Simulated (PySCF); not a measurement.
**AtS: changing the method**

Starting from one script, swap the method and compare what comes out for AtS.

Program: PySCF 2.14.0. Level of theory: method and basis as typed in the scripts. These are calculated values, not measurements.

7 further runs of the same task are left out: 1 for a known fault of the program, 6 that didn't finish.

## Step 1: Starting geometry

AtS: 2 atoms, charge 0, spin multiplicity 2.

Bond lengths: At1–S2 2.531 Å.

## Step 2: The base run

input.py

```python
from pyscf import gto, scf, mp

mol = gto.M(
    atom='At 0 0 0; S 0 0 2.531',
    basis='sbkjc',
    ecp={'At': 'sbkjc', 'S': 'sbkjc'},
    charge=0,
    spin=1,
    verbose=4,
)
mf = scf.UHF(mol)
mf.kernel()
mp.MP2(mf).kernel()
mf.dip_moment()
print('orbital energies (hartree):', [e[max(0, n-3):n+3].round(4) for e, n in zip(mf.mo_energy, mol.nelec)])
```

Started as:

```
$ python input.py
```

Log:

```text
PySCF version 2.14.0

[INPUT] verbose = 4
[INPUT] num. atoms = 2
[INPUT] num. electrons = 13
[INPUT] charge = 0
[INPUT] spin (= nelec alpha-beta = 2S) = 1
[INPUT] symmetry False subgroup None
[INPUT] Mole.unit = angstrom
[INPUT] Symbol           X                Y                Z      unit          X                Y                Z       unit  Magmom
[INPUT]  1 At     0.000000000000   0.000000000000   0.000000000000 AA    0.000000000000   0.000000000000   0.000000000000 Bohr   0.0
[INPUT]  2 S      0.000000000000   0.000000000000   2.531000000000 AA    0.000000000000   0.000000000000   4.782896821274 Bohr   0.0

nuclear repulsion = 8.78128915789807
number of shells = 8
number of NR pGTOs = 36
number of NR cGTOs = 16
basis = sbkjc
ecp = {'At': 'sbkjc', 'S': 'sbkjc'}

******** <class 'pyscf.scf.uhf.UHF'> ********
method = UHF
initial guess = minao
damping factor = 0
level_shift factor = 0
DIIS = <class 'pyscf.scf.diis.CDIIS'>
diis_start_cycle = 1
diis_space = 8
diis_damp = 0
SCF conv_tol = 1e-09
SCF conv_tol_grad = None
SCF max_cycles = 50
direct_scf = True
direct_scf_tol = 1e-13
number electrons alpha = 7  beta = 6
Set gradient conv threshold to 3.16228e-05
init E= -20.1389548515478
[... the frontier-level lines of each cycle are left out ...]

cycle= 1 E= -20.7648228271403  delta_E= -0.626  |g|= 0.176  |ddm|= 1.79
cycle= 2 E= -20.7946065488017  delta_E= -0.0298  |g|= 0.0832  |ddm|= 0.46
cycle= 3 E= -20.8024743124104  delta_E= -0.00787  |g|= 0.0202  |ddm|= 0.151
cycle= 4 E= -20.8040556302727  delta_E= -0.00158  |g|= 0.0117  |ddm|= 0.0697
cycle= 5 E= -20.8049722699305  delta_E= -0.000917  |g|= 0.00736  |ddm|= 0.0651
cycle= 6 E= -20.8054025913611  delta_E= -0.00043  |g|= 0.00601  |ddm|= 0.0488
cycle= 7 E= -20.8059037026132  delta_E= -0.000501  |g|= 0.00466  |ddm|= 0.0707
cycle= 8 E= -20.8063921856491  delta_E= -0.000488  |g|= 0.00139  |ddm|= 0.165
cycle= 9 E= -20.8063773518088  delta_E= 1.48e-05  |g|= 0.00122  |ddm|= 0.0476
cycle= 10 E= -20.8064018319643  delta_E= -2.45e-05  |g|= 6.84e-05  |ddm|= 0.0302
cycle= 11 E= -20.8064018384282  delta_E= -6.46e-09  |g|= 3.41e-05  |ddm|= 0.000297
cycle= 12 E= -20.806401852062  delta_E= -1.36e-08  |g|= 1.03e-05  |ddm|= 0.000978
cycle= 13 E= -20.8064018534251  delta_E= -1.36e-09  |g|= 2.93e-06  |ddm|= 0.000167
cycle= 14 E= -20.8064018535502  delta_E= -1.25e-10  |g|= 2.77e-07  |ddm|= 7.21e-05
Extra cycle  E= -20.8064018535504  delta_E= -1.6e-13  |g|= 1.59e-07  |ddm|= 7.55e-07
converged SCF energy = -20.8064018535504  <S^2> = 0.8680115  2S+1 = 2.1147213

******** <class 'pyscf.mp.ump2.UMP2'> ********
nocc = (np.int64(7), np.int64(6)), nmo = (16, 16)
E(UMP2) = -20.8490022918555  E_corr = -0.0426004383050709
E(SCS-UMP2) = -20.8501640133054  E_corr = -0.0437621597549824
E_corr(same-spin) = -0.0084904225512723
E_corr(oppo-spin) = -0.0341100157537986
Dipole moment(X, Y, Z, Debye):  0.00000, -0.00000, -1.02119
orbital energies (hartree): [array([-0.4515, -0.3707, -0.357 , -0.0178,  0.2306,  0.2362]), array([-0.4281, -0.3895, -0.3465, -0.0157,  0.0049,  0.2241])]
```

Wall time 0.85 s (1 thread, shared host).

In short: E(SCF) = -20.806402 Eh, 14 cycles, E(MP2) − E(SCF) = -0.04260 Eh, ⟨S²⟩ = 0.868, μ = 1.02 D (of the SCF density).

The bond length is a typed value, not an optimised one.

## Step 3: O3lyp (UKS)

Edit 1 changes functional: none (Hartree–Fock) → o3lyp; SCF type: UHF → UKS; step after the SCF: mp2 → analyze.

Changes to input.py since step 2:

```diff
@@ -1,2 +1,2 @@
-from pyscf import gto, scf, mp
+from pyscf import gto, dft
 
@@ -10,5 +10,5 @@
 )
-mf = scf.UHF(mol)
+mf = dft.UKS(mol, xc='o3lyp')
 mf.kernel()
-mp.MP2(mf).kernel()
+mf.mulliken_pop()
 mf.dip_moment()
```

Started as:

```
$ python input.py
```

Log:

```text
[... 20 set-up lines left out, the same as in an earlier log ...]
******** <class 'pyscf.dft.uks.UKS'> ********
method = UKS
[... 13 set-up lines left out, the same as in an earlier log ...]
XC library pyscf.dft.libxc version 7.0.0
    S. Lehtola, C. Steigemann, M. J.T. Oliveira, and M. A.L. Marques.,  SoftwareX 7, 1–5 (2018)
XC functionals = o3lyp
    W.-M. Hoe, A. J. Cohen, and N. C. Handy.,  Chem. Phys. Lett. 341, 319–328 (2001)
    A. J. Cohen and N. C. Handy.,  Mol. Phys. 99, 607 (2001)
radial grids:
    Treutler-Ahlrichs [JCP 102, 346 (1995); DOI:10.1063/1.469408] (M4) radial grids
[... 1 set-up line left out, the same as in an earlier log ...]
becke partition: Becke, JCP 88, 2547 (1988); DOI:10.1063/1.454033
pruning grids: <function nwchem_prune>
grids dens level: 3
symmetrized grids: False
atomic radii adjust function: <function treutler_atomic_radii_adjust>
small_rho_cutoff = 0
[... 1 set-up line left out, the same as in an earlier log ...]
tot grids = 42888
init E= -20.8979430015352
[... the frontier-level lines of each cycle are left out ...]

cycle= 1 E= -21.141657756343  delta_E= -0.244  |g|= 0.345  |ddm|= 1.94
cycle= 2 E= -20.7567543350171  delta_E= 0.385  |g|= 0.635  |ddm|= 1.53
cycle= 3 E= -21.2106966454812  delta_E= -0.454  |g|= 0.196  |ddm|= 1.39
cycle= 4 E= -21.2591015830836  delta_E= -0.0484  |g|= 0.0329  |ddm|= 0.371
cycle= 5 E= -21.2602303784229  delta_E= -0.00113  |g|= 0.00717  |ddm|= 0.048
cycle= 6 E= -21.2602909000609  delta_E= -6.05e-05  |g|= 0.00128  |ddm|= 0.013
cycle= 7 E= -21.2602936439336  delta_E= -2.74e-06  |g|= 0.000197  |ddm|= 0.00431
cycle= 8 E= -21.2602937552101  delta_E= -1.11e-07  |g|= 7.78e-05  |ddm|= 0.00114
cycle= 9 E= -21.2602937621339  delta_E= -6.92e-09  |g|= 9.31e-06  |ddm|= 0.000149
cycle= 10 E= -21.2602937622385  delta_E= -1.05e-10  |g|= 1.37e-06  |ddm|= 2.02e-05
Extra cycle  E= -21.2602937622285  delta_E= 9.99e-12  |g|= 3.28e-06  |ddm|= 7.92e-06
converged SCF energy = -21.2602937622285  <S^2> = 0.75264521  2S+1 = 2.0026435
 ** Mulliken pop       alpha | beta **
pop of  0 At 6s        0.97492 | 0.97397
pop of  0 At 7s        0.02268 | 0.02255
pop of  0 At 6px       0.88795 | 0.85090
pop of  0 At 6py       0.89143 | 0.73149
pop of  0 At 6pz       0.50951 | 0.55137
pop of  0 At 7px       0.11232 | 0.11215
pop of  0 At 7py       0.10884 | 0.10092
pop of  0 At 7pz      -0.01337 | -0.00850
pop of  1 S 3s        0.82053 | 0.81543
pop of  1 S 4s        0.18995 | 0.19229
pop of  1 S 3px       0.74353 | 0.61631
pop of  1 S 3py       0.76067 | 0.24165
pop of  1 S 3pz       0.40767 | 0.36676
pop of  1 S 4px       0.25620 | 0.23980
pop of  1 S 4py       0.23907 | 0.10678
pop of  1 S 4pz       0.08810 | 0.08613
In total             7.00000 | 6.00000
 ** Mulliken atomic charges   ( Nelec_alpha | Nelec_beta ) **
charge of  0At =      0.17088  (     3.49427      3.33484 )
charge of  1S =     -0.17088  (     3.50573      2.66516 )
Dipole moment(X, Y, Z, Debye):  0.00000, -0.00000, -1.73738
orbital energies (hartree): [array([-0.3023, -0.2625, -0.2357, -0.1411,  0.1056,  0.1219]), array([-0.2962, -0.2932, -0.2242, -0.1897, -0.1303,  0.1069])]
```

It took 1.4 s on 1 thread, shared host.

Result: E(SCF) = -21.260294 Eh, 10 cycles, ⟨S²⟩ = 0.753, μ = 1.74 D.

## Step 4: Pbe0 (UKS)

Edit 2 changes functional: none (Hartree–Fock) → pbe0; SCF type: UHF → UKS; step after the SCF: mp2 → analyze.

Changes to input.py since step 2:

```diff
@@ -1,2 +1,2 @@
-from pyscf import gto, scf, mp
+from pyscf import gto, dft
 
@@ -10,5 +10,5 @@
 )
-mf = scf.UHF(mol)
+mf = dft.UKS(mol, xc='pbe0')
 mf.kernel()
-mp.MP2(mf).kernel()
+mf.mulliken_pop()
 mf.dip_moment()
```

Started as:

```
$ python input.py
```

Log:

```text
[... 37 set-up lines left out, the same as in an earlier log ...]
XC functionals = pbe0
    C. Adamo and V. Barone.,  J. Chem. Phys. 110, 6158 (1999)
    M. Ernzerhof and G. E. Scuseria.,  J. Chem. Phys. 110, 5029 (1999)
[... 11 set-up lines left out, the same as in an earlier log ...]
init E= -20.8281569486832
[... the frontier-level lines of each cycle are left out ...]

cycle= 1 E= -21.155173713602  delta_E= -0.327  |g|= 0.289  |ddm|= 1.88
cycle= 2 E= -20.9385229149898  delta_E= 0.217  |g|= 0.519  |ddm|= 1.22
cycle= 3 E= -21.226928065348  delta_E= -0.288  |g|= 0.102  |ddm|= 0.998
cycle= 4 E= -21.2395526014467  delta_E= -0.0126  |g|= 0.00813  |ddm|= 0.209
cycle= 5 E= -21.2397374645429  delta_E= -0.000185  |g|= 0.00324  |ddm|= 0.0321
cycle= 6 E= -21.2397822534749  delta_E= -4.48e-05  |g|= 0.000767  |ddm|= 0.0216
cycle= 7 E= -21.2397851695134  delta_E= -2.92e-06  |g|= 0.000192  |ddm|= 0.00598
cycle= 8 E= -21.2397854199688  delta_E= -2.5e-07  |g|= 8.81e-05  |ddm|= 0.00169
cycle= 9 E= -21.2397854459748  delta_E= -2.6e-08  |g|= 6.07e-06  |ddm|= 0.000597
cycle= 10 E= -21.2397854461117  delta_E= -1.37e-10  |g|= 1.08e-06  |ddm|= 4.07e-05
Extra cycle  E= -21.2397854461095  delta_E= 2.18e-12  |g|= 2.02e-06  |ddm|= 5.92e-06
converged SCF energy = -21.2397854461095  <S^2> = 0.75329522  2S+1 = 2.0032925
 ** Mulliken pop       alpha | beta **
pop of  0 At 6s        0.96934 | 0.96867
pop of  0 At 7s        0.02820 | 0.02745
pop of  0 At 6px       0.88244 | 0.86179
pop of  0 At 6py       0.88572 | 0.74314
pop of  0 At 6pz       0.49276 | 0.54264
pop of  0 At 7px       0.11755 | 0.11743
pop of  0 At 7py       0.11429 | 0.10834
pop of  0 At 7pz      -0.01255 | -0.00751
pop of  1 S 3s        0.81601 | 0.81158
pop of  1 S 4s        0.19323 | 0.19466
pop of  1 S 3px       0.73654 | 0.64669
pop of  1 S 3py       0.76010 | 0.18188
pop of  1 S 3pz       0.41348 | 0.36935
pop of  1 S 4px       0.26347 | 0.25204
pop of  1 S 4py       0.23989 | 0.08868
pop of  1 S 4pz       0.09953 | 0.09316
In total             7.00000 | 6.00000
 ** Mulliken atomic charges   ( Nelec_alpha | Nelec_beta ) **
charge of  0At =      0.16030  (     3.47775      3.36195 )
charge of  1S =     -0.16030  (     3.52225      2.63805 )
Dipole moment(X, Y, Z, Debye):  0.00000, -0.00000, -1.58242
orbital energies (hartree): [array([-0.3305, -0.288 , -0.2621, -0.129 ,  0.1275,  0.1416]), array([-0.324 , -0.3122, -0.252 , -0.1731, -0.1183,  0.1289])]
```

Run time: 1.3 s. Hardware: 1 thread, shared host.

Result: E(SCF) = -21.239785 Eh, 10 cycles, ⟨S²⟩ = 0.753, μ = 1.58 D.

(Continued in part 2 of 2.)
